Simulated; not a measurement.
## Molecular dynamics of HfCuGeAs

Input:

```yaml
accuracy: low
crystal:
  lattice:
    - [7.465848, 0.0, 0.0]
    - [0.0, 7.465848, 0.0]
    - [0.0, 0.0, 9.494744]
  atoms:
    - { symbol: Hf, position: [0.0, 0.25, 0.773068] }
    - { symbol: Hf, position: [0.25, 0.0, 0.226932] }
    - { symbol: Cu, position: [0.25, 0.25, 0.5] }
    - { symbol: Cu, position: [0.0, 0.0, 0.5] }
    - { symbol: Ge, position: [0.25, 0.25, 0.0] }
    - { symbol: Ge, position: [0.0, 0.0, 0.0] }
    - { symbol: As, position: [0.0, 0.25, 0.319775] }
    - { symbol: As, position: [0.25, 0.0, 0.680225] }
    - { symbol: Hf, position: [0.0, 0.75, 0.773068] }
    - { symbol: Hf, position: [0.25, 0.5, 0.226932] }
    - { symbol: Cu, position: [0.25, 0.75, 0.5] }
    - { symbol: Cu, position: [0.0, 0.5, 0.5] }
    - { symbol: Ge, position: [0.25, 0.75, 0.0] }
    - { symbol: Ge, position: [0.0, 0.5, 0.0] }
    - { symbol: As, position: [0.0, 0.75, 0.319775] }
    - { symbol: As, position: [0.25, 0.5, 0.680225] }
    - { symbol: Hf, position: [0.5, 0.25, 0.773068] }
    - { symbol: Hf, position: [0.75, 0.0, 0.226932] }
    - { symbol: Cu, position: [0.75, 0.25, 0.5] }
    - { symbol: Cu, position: [0.5, 0.0, 0.5] }
    - { symbol: Ge, position: [0.75, 0.25, 0.0] }
    - { symbol: Ge, position: [0.5, 0.0, 0.0] }
    - { symbol: As, position: [0.5, 0.25, 0.319775] }
    - { symbol: As, position: [0.75, 0.0, 0.680225] }
    - { symbol: Hf, position: [0.5, 0.75, 0.773068] }
    - { symbol: Hf, position: [0.75, 0.5, 0.226932] }
    - { symbol: Cu, position: [0.75, 0.75, 0.5] }
    - { symbol: Cu, position: [0.5, 0.5, 0.5] }
    - { symbol: Ge, position: [0.75, 0.75, 0.0] }
    - { symbol: Ge, position: [0.5, 0.5, 0.0] }
    - { symbol: As, position: [0.5, 0.75, 0.319775] }
    - { symbol: As, position: [0.75, 0.5, 0.680225] }
basis:
  ecutwfc: 420.0
kpoints:
  mp_grid: { grid: [1, 1, 1] }
hamiltonian:
  xc: pbe
scf:
  occupations: { method: fermi_dirac, width: 0.05 }
  lower_state_search: "off"
md:
  timestep: 3
  n_steps: 400
  ensemble: nvt_langevin
  temperature: 900.0
  initial_velocities: maxwell_boltzmann
  seed: 219969
  friction: 0.005
```

Launched with:

```bash
$ dft run input.yaml --threads 4 --pin off --max-ram 10240MiB --backend cpu --events-out ev --progress --plain --runs-dir out
```

It starts from an unrelaxed structure (largest force component 0.42 eV/Å).

Output, in part (step lines):

```
md step     0: t =     0.00 fs  T =   871.9 K  F+E_penalty+E_count = -251990.91352245 eV  E_kin = 3.606354 eV  (9 SCF iters)
md step     1: t =     3.00 fs  T =   876.1 K  F+E_penalty+E_count = -251990.89571045 eV  E_kin = 3.623999 eV  (8 SCF iters)
md step     2: t =     6.00 fs  T =   856.5 K  F+E_penalty+E_count = -251990.82800834 eV  E_kin = 3.542754 eV  (8 SCF iters)
md step     3: t =     9.00 fs  T =   851.8 K  F+E_penalty+E_count = -251990.71233386 eV  E_kin = 3.523219 eV  (8 SCF iters)
md step     4: t =    12.00 fs  T =   785.3 K  F+E_penalty+E_count = -251990.55279371 eV  E_kin = 3.248376 eV  (8 SCF iters)
md step     5: t =    15.00 fs  T =   769.4 K  F+E_penalty+E_count = -251990.35996046 eV  E_kin = 3.182363 eV  (6 SCF iters)
md step     6: t =    18.00 fs  T =   764.3 K  F+E_penalty+E_count = -251990.13997948 eV  E_kin = 3.161240 eV  (9 SCF iters)
md step     7: t =    21.00 fs  T =   744.0 K  F+E_penalty+E_count = -251989.89904501 eV  E_kin = 3.077511 eV  (9 SCF iters)
[... lines left out ...]
md step   400: t =  1200.00 fs  T =  1009.1 K  F+E_penalty+E_count = -251987.75192909 eV  E_kin = 4.174151 eV  (8 SCF iters)
```

The steps, from the saved trajectory:

| time (fs) | T (K) | potential energy less start (eV) |
| --- | --- | --- |
| 0 | 872 | 0.000 |
| 39 | 418 | 2.339 |
| 78 | 578 | 2.258 |
| 117 | 542 | 2.722 |
| 156 | 862 | 2.528 |
| 195 | 854 | 2.800 |
| 234 | 859 | 2.772 |
| 273 | 936 | 2.679 |
| 312 | 761 | 3.377 |
| 351 | 856 | 2.742 |
| 390 | 728 | 2.891 |
| 429 | 808 | 2.419 |
| 468 | 901 | 2.758 |
| 507 | 839 | 2.359 |
| 546 | 703 | 2.732 |
| 585 | 782 | 2.408 |
| 624 | 789 | 2.885 |
| 663 | 993 | 2.419 |
| 702 | 1076 | 2.821 |
| 741 | 771 | 4.168 |
| 780 | 940 | 3.719 |
| 819 | 1031 | 3.260 |
| 858 | 977 | 3.551 |
| 897 | 944 | 3.367 |
| 936 | 1084 | 2.779 |
| 975 | 868 | 3.553 |
| 1014 | 840 | 3.750 |
| 1053 | 944 | 3.255 |
| 1092 | 987 | 2.863 |
| 1131 | 791 | 3.266 |
| 1170 | 947 | 3.233 |

The run went to its last step. A run of 1.2 ps of so small a system gives no equilibrium averages. Limits of this set-up: coarse k mesh, low accuracy level.

Mean squared displacements from the first frame to the last, about the centre of mass: Hf 0.04 Å², Cu 0.10 Å², Ge 0.05 Å², As 0.04 Å².

Last frame:

```xyz
32
Lattice="7.4658 0.0000 0.0000 0.0000 7.4658 0.0000 0.0000 0.0000 9.4947" Properties=species:S:1:pos:R:3
Hf 0.159 1.476 7.199
Hf 1.727 -0.802 1.817
Cu 1.879 1.419 4.404
Cu -0.023 -0.649 4.466
Ge 2.012 1.247 -0.279
Ge 0.202 -0.463 -0.377
As 0.189 1.271 2.803
As 1.996 -0.597 6.189
Hf 0.076 5.138 7.045
Hf 2.007 2.955 2.054
Cu 1.516 4.884 4.417
Cu -0.088 3.266 4.968
Ge 1.892 5.170 -0.115
Ge 0.359 3.041 -0.277
As 0.091 4.883 2.733
As 2.081 3.285 6.234
Hf 3.798 1.340 7.117
Hf 5.695 -0.541 1.928
Cu 5.577 1.070 4.611
Cu 3.511 -0.914 4.432
Ge 5.614 1.300 -0.399
Ge 4.035 -0.529 -0.174
As 3.978 1.173 2.766
As 5.607 -0.448 6.372
Hf 3.753 5.194 7.271
Hf 5.781 3.117 1.917
Cu 5.764 4.933 4.520
Cu 3.694 2.982 4.432
Ge 5.687 4.825 -0.174
Ge 3.926 3.257 -0.026
As 3.840 5.021 2.627
As 5.555 3.365 6.414
```

The run took 19 min on 4 threads of Intel(R) Xeon(R) Platinum 8488C (Sapphire Rapids) (shared host), peak memory 1.1 GiB.
